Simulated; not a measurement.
**F5HMoO: single points with varied inputs**

Aim: run F5HMoO under a spread of inputs, and see what each costs and gives.

Method: the settings change from run to run; program: unnamed code, Gaussian basis.

### 1 The geometry

The structure was relaxed beforehand with PBE0-D4 in a triple-zeta def2 set. Mo takes a core potential in def2 sets; no spin-orbit term is included.

SMILES `[OH][Mo]([F])([F])([F])([F])[F]`, 8 atoms, charge 0, spin multiplicity 1.

Atoms are counted from 1 here; the program's logs count them from 0.

Bond lengths: O1–Mo2 1.820 Å, O1–H8 0.962 Å, Mo2–F3 1.829 Å, Mo2–F4 1.826 Å, Mo2–F5 1.843 Å, Mo2–F6 1.822 Å, Mo2–F7 1.829 Å. Angles: Mo2–O1–H8 137.8°, O1–Mo2–F3 93.3°, O1–Mo2–F4 170.5°, O1–Mo2–F5 85.6°, O1–Mo2–F6 94.1°, O1–Mo2–F7 93.3°, F3–Mo2–F4 87.1°, F3–Mo2–F5 92.0°, F3–Mo2–F6 88.0°, F3–Mo2–F7 172.6°, F4–Mo2–F5 84.9°, F4–Mo2–F6 95.4°, F4–Mo2–F7 87.1°, F5–Mo2–F6 179.7°, F5–Mo2–F7 92.0°, F6–Mo2–F7 88.0°.

### 2 r2SCAN/x2c-TZVPPall

Options: D3(BJ) dispersion.

Input file in.yaml:

```yaml
crystal:
  periodic: [false, false, false]
  atoms:
    - {symbol: O, position_ang: [-0.802804, 0.609526, -1.150204]}
    - {symbol: Mo, position_ang: [0.130340, -0.009592, 0.284743]}
    - {symbol: F, position_ang: [-1.353988, -0.736479, 1.068169]}
    - {symbol: F, position_ang: [1.112184, -0.878400, 1.556251]}
    - {symbol: F, position_ang: [0.414386, -1.520645, -0.731443]}
    - {symbol: F, position_ang: [-0.155968, 1.488409, 1.281160]}
    - {symbol: F, position_ang: [1.699181, 0.743097, -0.278734]}
    - {symbol: H, position_ang: [-1.043321, 0.304094, -2.029931]}
basis:
  gaussian: {orbitals: x2c-TZVPPall}
hamiltonian: {xc: {name: r2SCAN}, dispersion: d3bj}
output: {forces: true}
```

Started as:

```sh
> dft run in.yaml --threads 4 --pin off --events-out ev --progress --plain --max-ram 11315MiB
```

The program printed (excerpt; [...] marks lines left out):

```text
Warning: the engine holds no damping parameters fitted to this dispersion correction and functional, so the run takes those fitted to r2scan beside the three-body term, which d3bj leaves out (hamiltonian.dispersion, under Limitations)
Functional definition: r2SCAN
  name "r2SCAN"
  cite "Furness, Kaplan, Ning, Perdew & Sun, J. Phys. Chem. Lett. 11, 8208 (2020) doi:10.1021/acs.jpclett.0c02405"
  cite "Furness, Kaplan, Ning, Perdew & Sun, J. Phys. Chem. Lett. 11, 9248 (2020) doi:10.1021/acs.jpclett.0c03077"
  parent r2scan
[...]
1521 factors; their error is unknown
[...]
mean field -125834.07246006 eV, -4624.3168695096 hartree, gradient 1.8e-5 eV, S^2 0.000000; 0 other end points of the search recorded, 0 dependent functions left out
[...]
reference -125834.07249109 eV, -4624.3168706497 hartree; 48, 48 occupied and 231, 231 virtual orbitals, 1521 factors
Total energy: -125834.11618872 eV, -4624.3184765082 hartree
Relativity: scalar
Atom 0 at    -0.802804     0.609526    -1.150204 Å, force    -0.336334     0.264461    -0.471581 eV/Å
Atom 1 at     0.130340    -0.009592     0.284743 Å, force     0.087444    -0.074456     0.117683 eV/Å
Atom 2 at    -1.353988    -0.736479     1.068169 Å, force    -0.341059    -0.167196     0.180724 eV/Å
Atom 3 at     1.112184    -0.878400     1.556251 Å, force     0.228240    -0.197744     0.299556 eV/Å
Atom 4 at     0.414386    -1.520645    -0.731443 Å, force     0.066909    -0.333553    -0.214678 eV/Å
Atom 5 at    -0.155968     1.488409     1.281160 Å, force    -0.068138     0.360927     0.241757 eV/Å
Atom 6 at     1.699181     0.743097    -0.278734 Å, force     0.361364     0.173099    -0.128839 eV/Å
Atom 7 at    -1.043321     0.304094    -2.029931 Å, force     0.001572    -0.025539    -0.024622 eV/Å
Dipole moment:    -0.306185     0.108787    -0.574251 e Å
```

Wall time 16 s (4 threads of Intel Xeon at 2.50GHz, shared host); peak memory 0.53 GiB.

Largest force 0.637 eV/Å, dipole 3.17 D.

### 3 wB97/def2-TZVPD

Options: coordinates scaled by 0.96.

Input file in.yaml:

```yaml
crystal:
  periodic: [false, false, false]
  atoms:
    - {symbol: O, position_ang: [-0.770691, 0.585145, -1.104196]}
    - {symbol: Mo, position_ang: [0.125127, -0.009208, 0.273353]}
    - {symbol: F, position_ang: [-1.299829, -0.707020, 1.025443]}
    - {symbol: F, position_ang: [1.067697, -0.843264, 1.494001]}
    - {symbol: F, position_ang: [0.397810, -1.459819, -0.702186]}
    - {symbol: F, position_ang: [-0.149729, 1.428873, 1.229913]}
    - {symbol: F, position_ang: [1.631214, 0.713373, -0.267584]}
    - {symbol: H, position_ang: [-1.001588, 0.291930, -1.948734]}
basis:
  gaussian: {orbitals: def2-TZVPD}
hamiltonian: {xc: {name: wB97}}
output: {forces: true}
```

The command is unchanged.

The program printed (excerpt; [...] marks lines left out):

```text
Functional definition: wB97
  name "wB97"
  cite "Chai & Head-Gordon, J. Chem. Phys. 128, 084106 (2008) doi:10.1063/1.2834918"
  cite "Becke, J. Chem. Phys. 107, 8554 (1997) doi:10.1063/1.475007"
[...]
  # The coefficients of nought are those of the uniform gas.
[...]
      + integral(e_c_pw_opposite_spin*poly(b97_u_opposite, 1, cos1, cos2, cos3, cos4))
1528 factors; their error is unknown
492 factors; integrals over basis functions are off by at most 3.5e-5 eV
[...]
mean field -17512.76807548 eV, -643.5823561934 hartree, gradient 1.2e-5 eV, S^2 0.000000; 0 other end points of the search recorded, 0 dependent functions left out
[...]
reference -17512.76805615 eV, -643.5823554830 hartree; 34, 34 occupied and 255, 255 virtual orbitals, 1528 factors
Total energy: -17512.76805615 eV, -643.5823554830 hartree
Atom 0 at    -0.770691     0.585145    -1.104196 Å, force    -1.401799     1.899835    -1.091404 eV/Å
Atom 1 at     0.125127    -0.009208     0.273353 Å, force    -0.183746     0.357003    -0.023573 eV/Å
Atom 2 at    -1.299829    -0.707020     1.025443 Å, force    -3.054389    -1.495488     1.609295 eV/Å
Atom 3 at     1.067697    -0.843264     1.494001 Å, force     2.096350    -1.829328     2.742540 eV/Å
Atom 4 at     0.397810    -1.459819    -0.702186 Å, force     0.572098    -3.037747    -2.040180 eV/Å
Atom 5 at    -0.149729     1.428873     1.229913 Å, force    -0.591309     3.139135     2.107419 eV/Å
Atom 6 at     1.631214     0.713373    -0.267584 Å, force     3.226779     1.548376    -1.161417 eV/Å
Atom 7 at    -1.001588     0.291930    -1.948734 Å, force    -0.663983    -0.581785    -2.142679 eV/Å
Dipole moment:    -0.281368     0.099867    -0.527821 e Å
```

It took 21 s on 4 threads of Intel Xeon at 2.50GHz, shared host; peak memory 0.79 GiB.

Largest force 3.907 eV/Å, dipole 2.91 D.

### 4 wB97X/def2-SVP

Set apart from the defaults: atoms shaken by 0.15 Å, density fitting with def2-universal-jkfit, high accuracy.

Input file in.yaml:

```yaml
crystal:
  periodic: [false, false, false]
  atoms:
    - {symbol: O, position_ang: [-0.688175, 0.410293, -0.962573]}
    - {symbol: Mo, position_ang: [0.200033, -0.416903, 0.445231]}
    - {symbol: F, position_ang: [-1.275441, -0.637244, 1.167395]}
    - {symbol: F, position_ang: [1.098249, -0.813618, 1.462632]}
    - {symbol: F, position_ang: [0.488716, -1.760800, -0.733834]}
    - {symbol: F, position_ang: [-0.261995, 1.422571, 1.479777]}
    - {symbol: F, position_ang: [1.709265, 0.529646, -0.213487]}
    - {symbol: H, position_ang: [-1.105837, 0.164881, -2.104546]}
basis:
  gaussian: {orbitals: def2-SVP, fitting: {mean_field: def2-universal-jkfit}}
hamiltonian: {xc: {name: wB97X}}
accuracy: high
```

Same command.

The program printed (excerpt; [...] marks lines left out):

```text
Functional definition: wB97X
  name "wB97X"
  cite "Chai & Head-Gordon, J. Chem. Phys. 128, 084106 (2008) doi:10.1063/1.2834918"
  cite "Becke, J. Chem. Phys. 107, 8554 (1997) doi:10.1063/1.475007"
[...]
  # The coefficients of nought are those of the uniform gas.
[...]
      + exact_x_lr(omega)
[...]
      + integral(e_c_pw_opposite_spin*poly(b97_u_opposite, 1, cos1, cos2, cos3, cos4))
735 factors; integrals over basis functions are off by at most 3.3e-1 eV
735 factors; integrals over basis functions are off by at most 6.8e-8 eV
[...]
mean field -17483.14102928 eV, -642.4935823274 hartree, gradient 6.5e-8 eV, S^2 0.000000; 0 other end points of the search recorded, 0 dependent functions left out
reference -17483.14102443 eV, -642.4935821490 hartree; 34, 34 occupied and 86, 86 virtual orbitals, 735 factors
Total energy: -17483.14102443 eV, -642.4935821490 hartree
```

Wall time 22 s (4 threads of Intel Xeon at 2.50GHz, shared host); peak memory 0.71 GiB.

### 5 BHLYP/def2-SVPD

Set apart from the defaults: unrestricted orbitals, finite nuclei, D3(BJ) with three-body dispersion.

Input file in.yaml:

```yaml
crystal:
  periodic: [false, false, false]
  atoms:
    - {symbol: O, position_ang: [-0.802804, 0.609526, -1.150204]}
    - {symbol: Mo, position_ang: [0.130340, -0.009592, 0.284743]}
    - {symbol: F, position_ang: [-1.353988, -0.736479, 1.068169]}
    - {symbol: F, position_ang: [1.112184, -0.878400, 1.556251]}
    - {symbol: F, position_ang: [0.414386, -1.520645, -0.731443]}
    - {symbol: F, position_ang: [-0.155968, 1.488409, 1.281160]}
    - {symbol: F, position_ang: [1.699181, 0.743097, -0.278734]}
    - {symbol: H, position_ang: [-1.043321, 0.304094, -2.029931]}
basis:
  gaussian: {orbitals: def2-SVPD, nuclear_model: gaussian}
magnetization: {spin_polarized: true, initial_magnetization: 0}
hamiltonian: {xc: {name: BHLYP}, dispersion: d3bjatm}
output: {forces: true}
```

The command is unchanged.

The program printed (excerpt; [...] marks lines left out):

```text
Functional definition: BHLYP
  name "BHLYP"
  cite "Becke, J. Chem. Phys. 98, 1372 (1993) doi:10.1063/1.464304"
  cite "Becke, Phys. Rev. A 38, 3098 (1988) doi:10.1103/PhysRevA.38.3098"
  cite "Lee, Yang & Parr, Phys. Rev. B 37, 785 (1988) doi:10.1103/PhysRevB.37.785"
[...]
1732 factors; integrals over basis functions are off by at most 9.2e-4 eV
[...]
mean field -17486.99426512 eV, -642.6351861329 hartree, gradient 6.5e-5 eV, S^2 0.000000; 0 other end points of the search recorded, 0 dependent functions left out
[...]
reference -17486.99447516 eV, -642.6351938516 hartree; 34, 34 occupied and 146, 146 virtual orbitals, 1732 factors
Total energy: -17487.25157860 eV, -642.6446422288 hartree
Atom 0 at    -0.802804     0.609526    -1.150204 Å, force     0.208812    -0.292464     0.152813 eV/Å
Atom 1 at     0.130340    -0.009592     0.284743 Å, force    -0.122991     0.076040    -0.195572 eV/Å
Atom 2 at    -1.353988    -0.736479     1.068169 Å, force     0.228977     0.116447    -0.125969 eV/Å
Atom 3 at     1.112184    -0.878400     1.556251 Å, force    -0.129602     0.121795    -0.160197 eV/Å
Atom 4 at     0.414386    -1.520645    -0.731443 Å, force    -0.052805     0.236537     0.140384 eV/Å
Atom 5 at    -0.155968     1.488409     1.281160 Å, force     0.048645    -0.239827    -0.152993 eV/Å
Atom 6 at     1.699181     0.743097    -0.278734 Å, force    -0.248000    -0.114789     0.084559 eV/Å
Atom 7 at    -1.043321     0.304094    -2.029931 Å, force     0.066965     0.096261     0.256975 eV/Å
Dipole moment:    -0.332407     0.124000    -0.616982 e Å
```

It took 16 s on 4 threads of Intel Xeon at 2.50GHz, shared host; peak memory 0.82 GiB.

Largest force 0.390 eV/Å, dipole 3.42 D, ⟨S²⟩ 0.000.

### 6 r2SCAN/def2-SVPD

Set apart from the defaults: atoms shaken by 0.15 Å, a point charge of 2.00 e beside it, rVV10 dispersion.

Input file in.yaml:

```yaml
crystal:
  periodic: [false, false, false]
  atoms:
    - {symbol: O, position_ang: [-0.870064, 0.545250, -1.252244]}
    - {symbol: Mo, position_ang: [-0.368515, 0.072044, 0.152474]}
    - {symbol: F, position_ang: [-1.335392, -0.504588, 1.342477]}
    - {symbol: F, position_ang: [1.300316, -0.931261, 1.572362]}
    - {symbol: F, position_ang: [0.217665, -1.634269, -0.543312]}
    - {symbol: F, position_ang: [-0.151359, 1.281489, 1.153845]}
    - {symbol: F, position_ang: [1.519969, 0.559483, -0.401542]}
    - {symbol: H, position_ang: [-1.143479, 0.126909, -1.994744]}
basis:
  gaussian: {orbitals: def2-SVPD, point_charges: [{charge: 2.00, position_ang: [4.866, 0.449, 0.382]}]}
hamiltonian: {xc: {name: r2SCAN}, dispersion: rvv10}
output: {forces: true}
```

Launched as before.

The program printed (excerpt; [...] marks lines left out):

```text
Functional definition: r2SCAN+rVV10
  name "r2SCAN+rVV10"
  cite "Furness, Kaplan, Ning, Perdew & Sun, J. Phys. Chem. Lett. 11, 8208 (2020) doi:10.1021/acs.jpclett.0c02405"
  cite "Furness, Kaplan, Ning, Perdew & Sun, J. Phys. Chem. Lett. 11, 9248 (2020) doi:10.1021/acs.jpclett.0c03077"
  cite "Vydrov & Van Voorhis, J. Chem. Phys. 133, 244103 (2010) doi:10.1063/1.3521275"
  cite "Sabatini, Gorni & de Gironcoli, Phys. Rev. B 87, 041108(R) (2013) doi:10.1103/PhysRevB.87.041108"
  cite "Ning et al., Phys. Rev. B 106, 075422 (2022) doi:10.1103/PhysRevB.106.075422"
  parent "r2scan"
[...]
1480 factors; their error is unknown
[...]
mean field -17485.36019806 eV, -642.5751352759 hartree, gradient 3.4e-5 eV, S^2 0.000000; 2 other end points of the search recorded, 0 dependent functions left out
[...]
reference -17485.36022142 eV, -642.5751361342 hartree; 34, 34 occupied and 146, 146 virtual orbitals, 1480 factors
Total energy: -17485.36022142 eV, -642.5751361342 hartree
Atom 0 at    -0.870064     0.545250    -1.252244 Å, force    -4.910948     6.726390    -9.354500 eV/Å
Atom 1 at    -0.368515     0.072044     0.152474 Å, force    15.687379   -15.259025     2.353443 eV/Å
Atom 2 at    -1.335392    -0.504588     1.342477 Å, force    -6.741204    -4.201035     5.312992 eV/Å
Atom 3 at     1.300316    -0.931261     1.572362 Å, force    -1.174767     1.344353    -0.877699 eV/Å
Atom 4 at     0.217665    -1.634269    -0.543312 Å, force    -1.461595     1.720489     0.185880 eV/Å
Atom 5 at    -0.151359     1.281489     1.153845 Å, force     2.164219    11.635756     7.618997 eV/Å
Atom 6 at     1.519969     0.559483    -0.401542 Å, force    -0.514699     0.366260    -0.211038 eV/Å
Atom 7 at    -1.143479     0.126909    -1.994744 Å, force    -1.656907    -2.003744    -5.122019 eV/Å
Dipole moment:    -2.522902     0.609127    -1.043750 e Å
```

Wall time 15 s (4 threads of Intel Xeon at 2.50GHz, shared host); peak memory 0.34 GiB.

Largest force 22.011 eV/Å, dipole 13.44 D.

(Part 1 of 2 ends here.)
